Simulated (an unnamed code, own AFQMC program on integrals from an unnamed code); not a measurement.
**BGeH₃ (singlet): AFQMC on the coupled-cluster ladder at twist about Ge1–B2 = 17.2°, cc-pVDZ**

How near does AFQMC come to the top of the ladder for BGeH₃ (singlet)?

Program: unnamed code, Gaussian basis, and an in-house AFQMC program on its integrals; all values are calculated. Level of theory: cc-pVDZ, frozen cores. These are calculated values, not measurements.

To be run: PBE (unrestricted); r2SCAN (unrestricted); PBE0 (unrestricted); B3LYP (unrestricted); wB97M-V (unrestricted); B2PLYP (unrestricted); CCSD(T) on RHF; CCSDT(Q) on RHF; Phaseless AFQMC, CISD trial on RHF; Phaseless AFQMC, single-determinant trial on RHF; Free-projection AFQMC, CISD trial on RHF; Phaseless AFQMC, CISD trial on RHF; Phaseless AFQMC, CISD trial on RHF; UHF; CCSD(T) on UHF; CCSDT(Q) on UHF; Phaseless AFQMC, CISD trial on UHF; Free-projection AFQMC, CISD trial on UHF; Phaseless AFQMC, CISD trial on UHF; Phaseless AFQMC, CISD trial on UHF.

6 further runs of the same task are left out: 6 that didn't finish.

## Step 1: The geometry

The geometry derives from a PBE0/def2-TZVP stationary point (not a proven minimum). One half is turned about the bond named; the halves are rigid. No spin-orbit coupling is included. The filled d shell of Ge may be among the frozen orbitals whatever the setting's name suggests; the logs give the count.

5 atoms, charge 0, spin multiplicity 1.

Atoms are counted from 1 here; the program's logs count them from 0.

Bond lengths: Ge1–B2 1.888 Å, Ge1–H3 1.530 Å, Ge1–H4 1.530 Å, B2–H5 1.183 Å. Angles: B2–Ge1–H3 116.3°, B2–Ge1–H4 116.3°, H3–Ge1–H4 113.1°, Ge1–B2–H5 159.5°.

## Step 2: PBE (unrestricted)

The input, in.yaml:

```yaml
crystal:
  periodic: [false, false, false]
  atoms:
    - {symbol: Ge, position_ang: [-0.029044, -0.001425, 0.253560]}
    - {symbol: B, position_ang: [0.133306, -0.001426, -1.626977]}
    - {symbol: H, position_ang: [0.414133, 1.275563, 0.971334]}
    - {symbol: H, position_ang: [0.414133, -1.278412, 0.971335]}
    - {symbol: H, position_ang: [-0.164978, 0.120878, -2.765459]}
basis:
  gaussian: {orbitals: cc-pVDZ}
magnetization: {spin_polarized: true, initial_magnetization: 0}
hamiltonian: {xc: {name: PBE}}
output: {orbitals: {seedname: orbitals}}
```

Launch:

```bash
dft run in.yaml --threads 1 --pin off --events-out ev --progress --plain --max-ram 1382MiB
```

Standard output, cut to the lines that bear on the results:

```text
Functional definition: PBE
  name "PBE"
  cite "Perdew, Burke & Ernzerhof, Phys. Rev. Lett. 77, 3865 (1996) doi:10.1103/PhysRevLett.77.3865"
  parent pbe
[...]
703 factors; their error is unknown
[...]
mean field -57229.37628019 eV, -2103.1407868326 hartree, gradient 7.4e-6 eV, S^2 0.000000; 4 other end points of the search recorded, 0 dependent functions left out
reference -57229.37631051 eV, -2103.1407879467 hartree; 20, 20 occupied and 36, 36 virtual orbitals, 703 factors
Total energy: -57229.37631051 eV, -2103.1407879467 hartree
```

Wall time 2.5 s (1 thread of Arm Neoverse V2, shared host).

From the report: ⟨S²⟩ of the determinant 0.000 (pure singlet: 0.00).

## Step 3: r2SCAN (unrestricted)

in.yaml: that of step 2 with these lines changed.

```diff
@@ -11,3 +11,2 @@
 magnetization: {spin_polarized: true, initial_magnetization: 0}
-hamiltonian: {xc: {name: PBE}}
-output: {orbitals: {seedname: orbitals}}
+hamiltonian: {xc: {name: r2SCAN}}
```

The command is unchanged.

Standard output, cut to the lines that bear on the results:

```text
Functional definition: r2SCAN
  name "r2SCAN"
  cite "Furness, Kaplan, Ning, Perdew & Sun, J. Phys. Chem. Lett. 11, 8208 (2020) doi:10.1021/acs.jpclett.0c02405"
  cite "Furness, Kaplan, Ning, Perdew & Sun, J. Phys. Chem. Lett. 11, 9248 (2020) doi:10.1021/acs.jpclett.0c03077"
  parent r2scan
[...]
703 factors; their error is unknown
[...]
mean field -57238.44216507 eV, -2103.4739519568 hartree, gradient 2.9e-6 eV, S^2 0.000000; 3 other end points of the search recorded, 0 dependent functions left out
reference -57238.44217513 eV, -2103.4739523265 hartree; 20, 20 occupied and 36, 36 virtual orbitals, 703 factors
Total energy: -57238.44217513 eV, -2103.4739523265 hartree
```

Run time: 8.5 s. Hardware: 1 thread of Arm Neoverse V2, shared host.

From the report: ⟨S²⟩ of the determinant 0.000 (pure singlet: 0.00).

## Step 4: PBE0 (unrestricted)

in.yaml: that of step 3 with these lines changed.

```diff
@@ -11,2 +11,3 @@
 magnetization: {spin_polarized: true, initial_magnetization: 0}
-hamiltonian: {xc: {name: r2SCAN}}
+hamiltonian: {xc: {name: PBE0}}
+output: {orbitals: {seedname: orbitals}}
```

Launched as before.

Standard output, cut to the lines that bear on the results:

```text
Functional definition: PBE0
  name "PBE0"
  cite "Adamo & Barone, J. Chem. Phys. 110, 6158 (1999) doi:10.1063/1.478522"
  cite "Perdew, Burke & Ernzerhof, Phys. Rev. Lett. 77, 3865 (1996) doi:10.1103/PhysRevLett.77.3865"
  parent pbe
[...]
590 factors; integrals over basis functions are off by at most 8.0e-4 eV
[...]
mean field -57231.06303732 eV, -2103.2027740137 hartree, gradient 1.2e-5 eV, S^2 0.000000; 2 other end points of the search recorded, 0 dependent functions left out
reference -57231.06306016 eV, -2103.2027748530 hartree; 20, 20 occupied and 36, 36 virtual orbitals, 590 factors
Total energy: -57231.06306016 eV, -2103.2027748530 hartree
```

It took 3 s on 1 thread of Arm Neoverse V2, shared host.

From the report: ⟨S²⟩ of the determinant 0.000 (pure singlet: 0.00).

## Step 5: B3LYP (unrestricted)

in.yaml: that of step 4 with these lines changed.

```diff
@@ -11,3 +11,2 @@
 magnetization: {spin_polarized: true, initial_magnetization: 0}
-hamiltonian: {xc: {name: PBE0}}
-output: {orbitals: {seedname: orbitals}}
+hamiltonian: {xc: {name: B3LYP}}
```

Launched as before.

Standard output, cut to the lines that bear on the results:

```text
Functional definition: B3LYP
  name "B3LYP"
  cite "Stephens, Devlin, Chabalowski & Frisch, J. Phys. Chem. 98, 11623 (1994) doi:10.1021/j100096a001"
  cite "Becke, Phys. Rev. A 38, 3098 (1988) doi:10.1103/PhysRevA.38.3098"
  cite "Lee, Yang & Parr, Phys. Rev. B 37, 785 (1988) doi:10.1103/PhysRevB.37.785"
  cite "Vosko, Wilk & Nusair, Can. J. Phys. 58, 1200 (1980) doi:10.1139/p80-159"
[...]
590 factors; integrals over basis functions are off by at most 8.0e-4 eV
[...]
mean field -57240.78721434 eV, -2103.5601309277 hartree, gradient 1.8e-5 eV, S^2 0.000000; 2 other end points of the search recorded, 0 dependent functions left out
reference -57240.78742637 eV, -2103.5601387200 hartree; 20, 20 occupied and 36, 36 virtual orbitals, 590 factors
Total energy: -57240.78742637 eV, -2103.5601387200 hartree
```

Run time: 3 s. Hardware: 1 thread of Arm Neoverse V2, shared host.

From the report: ⟨S²⟩ of the determinant 0.000 (pure singlet: 0.00).

## Step 6: wB97M-V (unrestricted)

in.yaml: that of step 5 with these lines changed.

```diff
@@ -11,2 +11,3 @@
 magnetization: {spin_polarized: true, initial_magnetization: 0}
-hamiltonian: {xc: {name: B3LYP}}
+hamiltonian: {xc: {name: wB97M-V}}
+output: {orbitals: {seedname: orbitals}}
```

Same command.

Standard output, cut to the lines that bear on the results:

```text
Functional definition: wB97M-V
  name "wB97M-V"
  cite "Mardirossian & Head-Gordon, J. Chem. Phys. 144, 214110 (2016) doi:10.1063/1.4952647"
  cite "Becke, J. Chem. Phys. 107, 8554 (1997) doi:10.1063/1.475007"
  cite "Vydrov & Van Voorhis, J. Chem. Phys. 133, 244103 (2010) doi:10.1063/1.3521275"
  # Of w^i u^j: cxij and so on, Table III.
[...]
  gx(w, u) = 1 - cx + cx01*u + cx10*w
[...]
590 factors; integrals over basis functions are off by at most 8.0e-4 eV
188 factors; integrals over basis functions are off by at most 7.6e-6 eV
[...]
mean field -57235.42002367 eV, -2103.3628903089 hartree, gradient 2.6e-5 eV, S^2 0.000000; 2 other end points of the search recorded, 0 dependent functions left out
reference -57235.42005976 eV, -2103.3628916352 hartree; 20, 20 occupied and 36, 36 virtual orbitals, 590 factors
Total energy: -57235.42005976 eV, -2103.3628916352 hartree
```

Run time: 11 s. Hardware: 1 thread of Arm Neoverse V2, shared host.

From the report: ⟨S²⟩ of the determinant 0.000 (pure singlet: 0.00).

## Step 7: B2PLYP (unrestricted)

in.yaml: that of step 6 with these lines changed.

```diff
@@ -11,3 +11,3 @@
 magnetization: {spin_polarized: true, initial_magnetization: 0}
-hamiltonian: {xc: {name: wB97M-V}}
-output: {orbitals: {seedname: orbitals}}
+hamiltonian: {xc: {name: B2PLYP}}
+correlation: {electrons: outside_noble_gas}
```

Same command.

Standard output, cut to the lines that bear on the results:

```text
Functional definition: B2PLYP
  name "B2PLYP"
  cite "Grimme, J. Chem. Phys. 124, 034108 (2006) doi:10.1063/1.2148954"
  cite "Becke, Phys. Rev. A 38, 3098 (1988) doi:10.1103/PhysRevA.38.3098"
  cite "Lee, Yang & Parr, Phys. Rev. B 37, 785 (1988) doi:10.1103/PhysRevB.37.785"
[...]
590 factors; integrals over basis functions are off by at most 8.0e-4 eV
[...]
mean field -57225.27250838 eV, -2102.9899760002 hartree, gradient 2.2e-6 eV, S^2 0.025192; 5 other end points of the search recorded, 0 dependent functions left out
15 core orbitals not correlated: weight in the atoms' cores, before any rotation towards them, 0.999 or more for the frozen orbitals, at most 0.001 for the correlated occupied ones
reference -57225.27264384 eV, -2102.9899809781 hartree; 5, 5 occupied and 36, 36 virtual orbitals, 590 factors
second order -5.95471442 eV of doubles, -0.00000000 eV of singles
Total energy: -57226.88041673 eV, -2103.0490655422 hartree
```

Wall time 8 s (1 thread of Arm Neoverse V2, shared host).

From the report: ⟨S²⟩ of the determinant 0.025 (pure singlet: 0.00).

## Step 8: CCSD(T) on RHF

in.yaml: that of step 7 with these lines changed.

```diff
@@ -10,4 +10,3 @@
   gaussian: {orbitals: cc-pVDZ}
-magnetization: {spin_polarized: true, initial_magnetization: 0}
-hamiltonian: {xc: {name: B2PLYP}}
-correlation: {electrons: outside_noble_gas}
+magnetization: {spin_polarized: false}
+correlation: {method: ccsd_t, electrons: outside_noble_gas, hamiltonian_folder: ham}
```

Launched as before.

Standard output, cut to the lines that bear on the results:

```text
Functional definition: HF
  name "HF"
  cite "Fock, Z. Phys. 61, 126 (1930) doi:10.1007/BF01340294"
  parent pbe
[...]
590 factors; integrals over basis functions are off by at most 8.0e-4 eV
[...]
mean field -57188.73659150 eV, -2101.6473058196 hartree, gradient 4.4e-6 eV, S^2 0.000000; 1 other end points of the search recorded, 0 dependent functions left out; unrestricted orbitals would lower it
[...]
reference -57188.73659150 eV, -2101.6473058196 hartree; 5, 5 occupied and 36, 36 virtual orbitals, 590 factors
second order -4.63327813 eV of doubles, -0.00000000 eV of singles
cycle   1  -5.33374513 eV  change   -7.0e-1 eV  update   8.2e-2
[...]
cycle  13  -5.67915152 eV  change    6.0e-6 eV  update   3.9e-6
perturbative correction -0.21557966 eV, -0.0079224064 hartree
Total energy: -57194.63132267 eV, -2101.8639331947 hartree
```

Wall time 0.99 s (1 thread of Arm Neoverse V2, shared host).

From the report: correlation -5.8947 eV; T1 0.019; largest double amplitude 0.18.

This run also writes the integrals to the folder ham.

## Step 9: CCSDT(Q) on RHF

in.yaml: that of step 8 with these lines changed.

```diff
@@ -11,2 +11,2 @@
 magnetization: {spin_polarized: false}
-correlation: {method: ccsd_t, electrons: outside_noble_gas, hamiltonian_folder: ham}
+correlation: {method: ccsdt_q, electrons: outside_noble_gas}
```

Same command.

Standard output, cut to the lines that bear on the results:

```text
Functional definition: HF
  name "HF"
  cite "Fock, Z. Phys. 61, 126 (1930) doi:10.1007/BF01340294"
  parent pbe
[...]
1078 factors; integrals over basis functions are off by at most 1.8e-7 eV
[...]
mean field -57188.73669233 eV, -2101.6473095250 hartree, gradient 4.9e-6 eV, S^2 0.000000; 1 other end points of the search recorded, 0 dependent functions left out; unrestricted orbitals would lower it
[...]
reference -57188.73669233 eV, -2101.6473095250 hartree; 5, 5 occupied and 36, 36 virtual orbitals, 1078 factors
second order -4.63331393 eV of doubles, -0.00000000 eV of singles
cycle   1  -5.33374761 eV  change   -7.0e-1 eV  update   9.2e-2
[...]
cycle  18  -5.93148664 eV  change    1.1e-6 eV  update   8.5e-7
perturbative correction -0.01360693 eV, -0.0005000454 hartree
Total energy: -57194.68178590 eV, -2101.8657876839 hartree
```

Run time: 11 s. Hardware: 1 thread of Arm Neoverse V2, shared host; peak memory 0.25 GiB.

From the report: correlation -5.9451 eV; T1 0.020; largest double amplitude 0.21.

## Step 10: Phaseless AFQMC, CISD trial on RHF

It reads the integrals that the CCSD(T) run on this determinant wrote.

Launch:

```bash
afqmc ham --method phaseless --trial cisd --walkers 60 --populations 1 --least-time 40 --time-step 0.005 --steps-per-block 50 --equilibration-blocks 28 --max-blocks 300 --target-error 0.00038 --factor-cut 1e-05 --seed 5675 --release-times 0.24,0.51,0.99,1.62,2.4 --release-step 0.03 --release-every 4 --taylor-order 6
```

Standard output:

```text
orbitals 41  electrons 5 5  factors 336 of 590
reference energy -2101.64730582 Eh
CCSD correlation -0.20870466 Eh in 13 cycles, weight of the determinant in the CISD state 0.8554
energy of the start -2101.856011 Eh
 block  time / (1/Eh)  mean weight  energy / Eh
     1     0.250  0.9995  -2101.852889
     2     0.500  1.0009  -2101.854114
     3     0.750  1.0009  -2101.855561
     4     1.000  1.0024  -2101.857531
     5     1.250  0.9994  -2101.860792
     6     1.500  1.0008  -2101.859410
     7     1.750  1.0006  -2101.861572
     8     2.000  0.9988  -2101.859875
     9     2.250  1.0021  -2101.862105
    10     2.500  0.9993  -2101.859486
    17     4.250  0.9995  -2101.860093
    25     6.250  1.0006  -2101.868447
    33     8.250  0.9992  -2101.862073
    41    10.250  0.9992  -2101.871895
    49    12.250  0.9980  -2101.859894
    57    14.250  1.0004  -2101.867366
    65    16.250  1.0001  -2101.873737
    73    18.250  0.9998  -2101.866244
    81    20.250  1.0003  -2101.889104
    89    22.250  0.9970  -2101.861168
    97    24.250  1.0031  -2101.864400
   105    26.250  1.0012  -2101.866915
   113    28.250  1.0022  -2101.863197
   121    30.250  1.0002  -2101.866757
   129    32.250  1.0020  -2101.879184
   137    34.250  1.0002  -2101.862006
   145    36.250  0.9982  -2101.860528
   153    38.250  0.9997  -2101.863122
   161    40.250  1.0000  -2101.860853
   169    42.250  1.0000  -2101.863249
   177    44.250  1.0008  -2101.860663
   185    46.250  1.0003  -2101.865187
   193    48.250  1.0011  -2101.868156
   201    50.250  0.9978  -2101.857878
   209    52.250  1.0001  -2101.868609
   217    54.250  0.9981  -2101.875166
   225    56.250  0.9988  -2101.869542
   233    58.250  0.9996  -2101.869278
   241    60.250  0.9988  -2101.872429
   249    62.250  1.0008  -2101.865163
   257    64.250  0.9987  -2101.868937
   265    66.250  1.0009  -2101.863193
   273    68.250  0.9998  -2101.858777
   281    70.250  1.0004  -2101.860105
   289    72.250  0.9996  -2101.865145
   297    74.250  1.0002  -2101.862731
   305    76.250  1.0014  -2101.866775
   313    78.250  1.0013  -2101.863598
   321    80.250  0.9996  -2101.860447
blocks merged  error / Eh  count
     1  0.000310  300
     2  0.000399  150
     4  0.000493  75
     8  0.000595  37
    16  0.000700  18
    32  0.000807  9
released: time / (1/Eh)  energy / Eh  error  mean overlap
  0.24  -2101.865602  0.000754  0.9909
  0.51  -2101.864886  0.000635  0.9984
  0.99  -2101.865333  0.000552  1.0018
  1.62  -2101.866139  0.000466  0.9799
  2.40  -2101.865798  0.000514  0.9826
energy -2101.865231 +/- 0.000700 Eh
```

Hardware: 1 thread of Arm Neoverse V2, shared host.

Energy -57194.6666 ± 0.0191 eV. Caveats: constraint bias not in the error; error above the target.

## Step 11: Phaseless AFQMC, single-determinant trial on RHF

It reads the integrals that the CCSD(T) run on this determinant wrote.

Launch:

```bash
afqmc ham --method phaseless --trial hf --walkers 120 --populations 1 --least-time 40 --time-step 0.005 --steps-per-block 20 --equilibration-blocks 112 --max-blocks 600 --target-error 0.00114 --factor-cut 1e-05 --seed 9707 --taylor-order 6
```

Standard output:

```text
orbitals 41  electrons 5 5  factors 336 of 590
reference energy -2101.64730582 Eh
CCSD correlation -0.20870466 Eh in 13 cycles, weight of the determinant in the CISD state 0.8554
energy of the start -2101.647306 Eh
 block  time / (1/Eh)  mean weight  energy / Eh
     1     0.100  0.9995  -2101.681953
     2     0.200  1.0012  -2101.706609
     3     0.300  1.0025  -2101.732539
     4     0.400  1.0029  -2101.750241
     5     0.500  1.0005  -2101.767753
     6     0.600  1.0010  -2101.779161
     7     0.700  0.9995  -2101.788229
     8     0.800  1.0007  -2101.788252
     9     0.900  1.0012  -2101.808025
    10     1.000  1.0004  -2101.821008
    18     1.800  0.9992  -2101.863084
    35     3.500  1.0005  -2101.867126
    52     5.200  0.9978  -2101.849295
    69     6.900  1.0005  -2101.854458
    86     8.600  0.9989  -2101.847582
   103    10.300  0.9992  -2101.869594
   120    12.000  1.0002  -2101.864221
   137    13.700  1.0001  -2101.869173
   154    15.400  0.9999  -2101.856888
   171    17.100  0.9998  -2101.839256
   188    18.800  0.9995  -2101.884514
   205    20.500  1.0000  -2101.857661
   222    22.200  0.9977  -2101.859036
   239    23.900  0.9994  -2101.871098
   256    25.600  1.0002  -2101.848261
   273    27.300  0.9990  -2101.842934
   290    29.000  0.9989  -2101.858079
   307    30.700  1.0005  -2101.865935
   324    32.400  1.0003  -2101.867094
   341    34.100  0.9991  -2101.869060
   358    35.800  0.9994  -2101.891373
   375    37.500  1.0016  -2101.883623
   392    39.200  1.0017  -2101.868560
   409    40.900  1.0007  -2101.893279
   426    42.600  0.9996  -2101.854590
   443    44.300  1.0002  -2101.857080
   460    46.000  1.0003  -2101.872313
   477    47.700  0.9987  -2101.890744
   494    49.400  1.0020  -2101.882759
   511    51.100  1.0002  -2101.883657
   528    52.800  1.0020  -2101.865101
   545    54.500  1.0001  -2101.861871
   562    56.200  0.9980  -2101.863175
   579    57.900  1.0013  -2101.860031
   596    59.600  0.9994  -2101.849069
   613    61.300  0.9986  -2101.869406
   630    63.000  1.0005  -2101.840785
   647    64.700  1.0005  -2101.849223
   664    66.400  0.9993  -2101.870569
   681    68.100  1.0013  -2101.859406
   698    69.800  0.9996  -2101.860945
blocks merged  error / Eh  count
     1  0.000723  600
     2  0.000956  300
     4  0.001241  150
     8  0.001553  75
    16  0.001930  37
    32  0.002532  18
    64  0.002360  9
energy -2101.868544 +/- 0.002532 Eh
```

Energy -57194.7568 ± 0.0689 eV. The run doesn't count as converged. Caveats: constraint bias not in the error; error not settled; error above the target.

## Step 12: Free-projection AFQMC, CISD trial on RHF

It reads the integrals that the CCSD(T) run on this determinant wrote.

Launch:

```bash
afqmc ham --method free --trial cisd --walkers 60 --time-step 0.03 --max-blocks 80 --target-error 0.00038 --factor-cut 1e-05 --seed 9256 --times 0,0.21,0.42,0.81,1.2,1.8,2.4,3 --taylor-order 8
```

Standard output:

```text
orbitals 41  electrons 5 5  factors 336 of 590
reference energy -2101.64730582 Eh
CCSD correlation -0.20870466 Eh in 13 cycles, weight of the determinant in the CISD state 0.8554
repeat  energy at the last time / Eh  error
    10  -2101.865563  0.001703
    20  -2101.865464  0.001187
    30  -2101.865274  0.000927
    40  -2101.865719  0.000820
    50  -2101.865777  0.000696
    60  -2101.866051  0.000631
    70  -2101.865776  0.000562
    80  -2101.865711  0.000507
time / (1/Eh)  energy / Eh  error  mean overlap
  0.00  -2101.855982  0.000230  1.1661
  0.21  -2101.859409  0.000263  1.1590
  0.42  -2101.861152  0.000243  1.1579
  0.81  -2101.863024  0.000248  1.1624
  1.20  -2101.864172  0.000299  1.1612
  1.80  -2101.864793  0.000372  1.1653
  2.40  -2101.864891  0.000404  1.1838
  3.00  -2101.865711  0.000507  1.1599
energy -2101.865711 +/- 0.000507 Eh
```

Energy -57194.6797 ± 0.0138 eV. Caveats: remainder of the start not in the error.

(Part 1 of 2 ends here.)
